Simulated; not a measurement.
# NbCu3Os: a trial structure relaxed, part 2 of 2

Where does this trial cell of NbCu3Os go when cell and atoms are let free?

DFT PBE, scalar-relativistic, plane waves, PAW.

### Step 4. Spin check on a coarse mesh

File input.yaml:

```yaml
crystal:
  lattice:
    - [4.5078172059, 0.0, 0.0]
    - [0.0, 4.5078172059, 0.0]
    - [0.0, 0.0, 4.5078172059]
  atoms:
    - { symbol: Nb, position: [0.0, 0.0, 0.0], spin: 1.0 }
    - { symbol: Cu, position: [0.5, 0.0, 0.5] }
    - { symbol: Cu, position: [0.5, 0.5, 0.0] }
    - { symbol: Cu, position: [0.0, 0.5, 0.5] }
    - { symbol: Os, position: [0.5, 0.5, 0.5], spin: 1.0 }
basis:
  ecutwfc: 420
kpoints:
  mp_grid: { grid: [4, 4, 4] }
hamiltonian:
  xc: pbe
scf:
  occupations: { method: gaussian, width: 0.1 }
  lower_state_search: "off"
output:
  forces: true
  stress: true
  eigenvalues: true
  populations: true
magnetization:
  spin_polarized: true
```

On the command line:

```
> dft run input.yaml --threads 1 --pin off --max-ram 2048MiB --backend cpu --events-out ev --progress --plain --runs-dir out
```

Output (excerpt; [...] marks lines left out):

```text
[...]
SCF converged after 34 iterations
Magnetization: -0.0001 μB (43.0000 up, 43.0000 down)
Absolute magnetization: 0.0001 μB (∫|ρ↑−ρ↓|, with the PAW one-centre terms)
Spin contamination: 0.0000 ħ² per cell (⟨S²⟩ above its minimum at these occupations)
Per-site moments (μB) at R_I (Å): [(-8.356342634839002e-5, 1.3148470972895303), (2.78077589599879e-6, 0.929737298716875), (2.780775896364362e-6, 0.929737298716875), (2.7807758961834097e-6, 0.929737298716875), (-6.945666941515533e-6, 0.929737298716875)]
Free energy (F): -35804.647060 eV
[...]
E sigma→0 (E₀):  -35804.635193 eV
Entropy (-TS):   -0.023733 eV (-4.747 meV/atom)
Fermi energy:    13.037331 eV
[...]
--- Forces (eV/Å), atoms counted from 1 ---
  atom   1  Nb    -0.00000000     0.00000000     0.00000000
  atom   2  Cu     0.00000000    -0.00000000     0.00000000
  atom   3  Cu     0.00000000    -0.00000000     0.00000000
  atom   4  Cu     0.00000000    -0.00000000     0.00000000
  atom   5  Os     0.00000000     0.00000000    -0.00000000
[...]
--- Stress (GPa, compression-positive) ---
        0.139330       0.000000       0.000000
       -0.000000       0.139330       0.000000
        0.000000       0.000000       0.139330
  P = ⅓ Tr σ = 0.1393 GPa (1.393 kbar)
--- Band table (eV; the first three rows and the last of 20) ---
[...]
--- Löwdin populations: 5 sites ---
  site symbol       q [e]    m [muB]
     0     Nb     12.9896    -0.0001
     1     Cu     18.6360     0.0000
     2     Cu     18.6360     0.0000
     3     Cu     18.6360     0.0000
     4     Os     16.3997    -0.0000
  spilling = 0.008171 (of n_electrons = 86.000000)
```

Run time: 17 s. Hardware: 1 thread of Arm Neoverse V2, shared host; peak memory 0.4 GiB.

Per atom:

| atom | Löwdin electrons |
| --- | --- |
| Nb1 | 12.99 |
| Cu2 | 18.64 |
| Cu3 | 18.64 |
| Cu4 | 18.64 |
| Os5 | 16.40 |

The Löwdin counts miss 0.70 of the 86 electrons, which the atomic orbitals do not span, so they are no charges.

The same cell is solved with trial moments on Nb and Os. The largest site moment that stays is 0.00 μB and the cell's total 0.00 μB. The workflow keeps spin only above 0.25 μB on a site, so the next run goes without spin.

### Step 5. Full relaxation

The end of the coarse run is made exact in the group found at a tolerance of 0.06 Å and reduced to its primitive cell.

File input.yaml:

```yaml
crystal:
  lattice:
    - [4.5078172059, 0.0, 0.0]
    - [0.0, 4.5078172059, 0.0]
    - [0.0, 0.0, 4.5078172059]
  atoms:
    - { symbol: Nb, position: [0.0, 0.0, 0.0] }
    - { symbol: Cu, position: [0.5, 0.0, 0.5] }
    - { symbol: Cu, position: [0.5, 0.5, 0.0] }
    - { symbol: Cu, position: [0.0, 0.5, 0.5] }
    - { symbol: Os, position: [0.5, 0.5, 0.5] }
basis:
  ecutwfc: 420
kpoints:
  mp_grid: { grid: [8, 8, 8] }
hamiltonian:
  xc: pbe
scf:
  occupations: { method: gaussian, width: 0.1 }
output:
  forces: true
  stress: true
  eigenvalues: true
relax:
  adjacent_minimum: "off"
  f_tol: 0.01
  max_steps: 80
  cell: { stress_tol: 0.05 }
```

On the command line:

```
> dft run input.yaml --threads 1 --pin off --max-ram 2048MiB --backend cpu --events-out ev --progress --plain --runs-dir out
```

Output (excerpt; [...] marks lines left out):

```text
Warning: RAYON_NUM_THREADS=1 ignored (pool sized by the plan → 1); use --threads N
[...]
Pseudopotentials: kind: paw
Pseudopotential: Nb, paw, valence charge 13, recommended cutoff 420 eV (normal), Nb.paw
Pseudopotential: Cu, paw, valence charge 19, recommended cutoff 420 eV (normal), Cu.paw
Pseudopotential: Os, paw, valence charge 16, recommended cutoff 420 eV (normal), Os.paw
Functional definition: PBE
[...]
Crystal: 5 atoms, lattice volume = 91.601 Å³
Basis set: ecut = 420 eV, 1791 PW (Γ), exchange–correlation on 64×64×64 points (8 copies of the dense FFT grid, shifted against one another)
Bands: 52, of which v1, the nominal top of the filled ones, is band 43 counted from 1 (42 counted from 0)
Symmetry: 48 space group operations
Space group: Pm-3m (ITA 221), of the structure as read, at distance tolerance 4.5e-5 Å
k-points: 35 of 512
[...]
--- Stress (GPa, compression-positive) ---
        0.002969       0.000000      -0.000000
        0.000000       0.002969       0.000000
       -0.000000       0.000000       0.002969
  P = ⅓ Tr σ = 0.0030 GPa (0.030 kbar)
--- Band table (eV; the first three rows and the last of 35) ---
[...]
--- Relaxed structure (2 steps of the walk, 2 accepted, 1 SCFs on fresh bases) ---
  F+E_penalty+E_count = -35804.69621560 eV   max|allowed force component| = 6.258e-29 eV/Å   (the final SCF, on the basis selected at the relaxed cell)
  cell:  # Å, volume = 91.7451 Å³
    - [4.510184242880587, -1.6049416203226965e-35, 0.0]
    - [-1.6049416203226965e-35, 4.510184242880587, 0.0]
    - [1.6049416203226965e-35, 0.0, 4.510184242880587]
  atoms:
    - { symbol: Nb, position: [3.8985854882340543e-35, 6.052598474883921e-36, -1.0681056132148097e-36] }
    - { symbol: Cu, position: [0.5, 9.612950518933287e-36, 0.5] }
    - { symbol: Cu, position: [0.5, 0.5, 2.4922464308345555e-36] }
    - { symbol: Cu, position: [-2.86608339545974e-35, 0.5, 0.5] }
    - { symbol: Os, position: [0.5, 0.5, 0.5] }
```

It took 23 s on 1 thread of Arm Neoverse V2, shared host; peak memory 0.45 GiB.

The steps of the relaxation:

```csv
step,E - E(step 1) (eV/cell),largest force component (eV/Å),pressure (GPa),volume (Å³)
1,0.0000,0.0000,0.19,91.60
2,0.0000,0.0000,0.00,91.75
3,-0.0001,0.0000,0.00,91.75
```

Step 1 is the start. Step 3 repeats the geometry before it on a plane-wave basis chosen anew for that cell, so its energy need not be comparable with the rows above.

|  | before | after | change |
| --- | --- | --- | --- |
| a (Å) | 4.508 | 4.510 | +0.1 % |
| b (Å) | 4.508 | 4.510 | +0.1 % |
| c (Å) | 4.508 | 4.510 | +0.1 % |
| volume (Å³/atom) | 18.32 | 18.35 | +0.2 % |
| shortest distance (Å) | 2.254 | 2.255 | +0.1 % |
| space group (0.01 Å) | Pm-3m | Pm-3m | same |

The run keeps the 48 symmetry operations of the start, so it could not have lowered the symmetry.

### Step 6. Changed: ecutwfc 51.4 Ry

File input.yaml:

```yaml
crystal:
  lattice:
    - [4.5101842429, 0.0, 0.0]
    - [0.0, 4.5101842429, 0.0]
    - [0.0, 0.0, 4.5101842429]
  atoms:
    - { symbol: Nb, position: [0.0, 0.0, 0.0] }
    - { symbol: Cu, position: [0.5, 0.0, 0.5] }
    - { symbol: Cu, position: [0.5, 0.5, 0.0] }
    - { symbol: Cu, position: [0.0, 0.5, 0.5] }
    - { symbol: Os, position: [0.5, 0.5, 0.5] }
basis:
  ecutwfc: "51.4 Ry"
kpoints:
  mp_grid: { grid: [8, 8, 8] }
hamiltonian:
  xc: pbe
scf:
  occupations: { method: gaussian, width: 0.1 }
output:
  forces: true
  eigenvalues: true
  stress: true
```

On the command line:

```
> dft run input.yaml --threads 1 --pin off --max-ram 2048MiB --backend cpu --events-out ev --progress --plain --runs-dir out
```

Output (excerpt; [...] marks lines left out):

```text
Warning: RAYON_NUM_THREADS=1 ignored (pool sized by the plan → 1); use --threads N
[...]
Pseudopotentials: kind: paw
Pseudopotential: Nb, paw, valence charge 13, recommended cutoff 420 eV (normal), Nb.paw
Pseudopotential: Cu, paw, valence charge 19, recommended cutoff 420 eV (normal), Cu.paw
Pseudopotential: Os, paw, valence charge 16, recommended cutoff 420 eV (normal), Os.paw
Functional definition: PBE
[...]
Crystal: 5 atoms, lattice volume = 91.745 Å³
Basis set: ecut = 699.3326265218916 eV, 3887 PW (Γ), exchange–correlation on 80×80×80 points (8 copies of the dense FFT grid, shifted against one another)
Bands: 52, of which v1, the nominal top of the filled ones, is band 43 counted from 1 (42 counted from 0)
Symmetry: 48 space group operations
Space group: Pm-3m (ITA 221), of the structure as read, at distance tolerance 4.5e-5 Å
k-points: 35 of 512
[...]
SCF iter   1: F=—  HF=-35804.722566 eV  |F-HF|=—  |Δ(HF+E_count)|=         —  Δρ=1.01e-2  dr2=1.07e-1  ethr=1.77e-3  ⟨swp⟩=6.0  Hψ=6137  notcnv=0  defer=1
[...]
SCF iter   8: F=-35804.708680 eV  HF=-35804.708680 eV  |F-HF|=7.71e-9  |Δ(HF+E_count)|=   2.06e-9  Δρ=2.84e-6  dr2=8.31e-9  ethr=1.16e-10  ⟨swp⟩=8.1  Hψ=6748  notcnv=0
[...]
SCF converged after 8 iterations
Free energy (F): -35804.708680 eV
[...]
E sigma→0 (E₀):  -35804.693164 eV
Entropy (-TS):   -0.031031 eV (-6.206 meV/atom)
Fermi energy:    13.031905 eV
[...]
--- Forces (eV/Å), atoms counted from 1 ---
  atom   1  Nb     0.00000000     0.00000000     0.00000000
  atom   2  Cu     0.00000000    -0.00000000     0.00000000
  atom   3  Cu     0.00000000    -0.00000000     0.00000000
  atom   4  Cu     0.00000000     0.00000000     0.00000000
  atom   5  Os     0.00000000    -0.00000000    -0.00000000
[...]
--- Stress (GPa, compression-positive) ---
        0.000952       0.000000       0.000000
        0.000000       0.000952      -0.000000
        0.000000      -0.000000       0.000952
  P = ⅓ Tr σ = 0.0010 GPa (0.010 kbar)
--- Band table (eV; the first three rows and the last of 35) ---
[...]
```

Run time: 15 s. Hardware: 1 thread of Arm Neoverse V2, shared host; peak memory 0.58 GiB.

| run | ending | energy change | pressure (GPa) | gap (eV) | force (eV/Å) | cycles | time |
| --- | --- | --- | --- | --- | --- | --- | --- |
| step 5 | converged | 0 | 0.0 | 0.00 | 0.00 | - | 23 s |
| variant | converged | -2.5 meV/atom | 0.0 | 0.00 | 0.00 | 8 | 15 s |

Changing the cutoff moves the energy by -2.5 meV/atom. More plane waves (699.333 against 420 eV) lower the energy, so the reference carries about that much basis error.

### Step 7. Results

The summary covers parts 1 to 2. Changes of volume or cell count from the first structure of part 1.

| quantity | value |
| --- | --- |
| symmetry at the end (tolerance 0.05 Å) | space group Pm-3m (No. 221) |
| conventional cell | a = 4.510 Å, b = 4.510 Å, c = 4.510 Å, α = 90.00°, β = 90.00°, γ = 90.00° |
| volume | 18.35 Å³/atom |
| energy over the elements | +1.54 eV/atom |
| gap on the mesh | none (metal) |

The space group Pm-3m (No. 221) is kept, and the volume per atom grows by 30.0 % from the first guess. The formation energy is positive, so the separate elements lie lower. No finished test with a distortion of lower symmetry is shown, so the end may be a saddle point. The runs treat Os without spin-orbit coupling. Other magnetic orders were not searched.
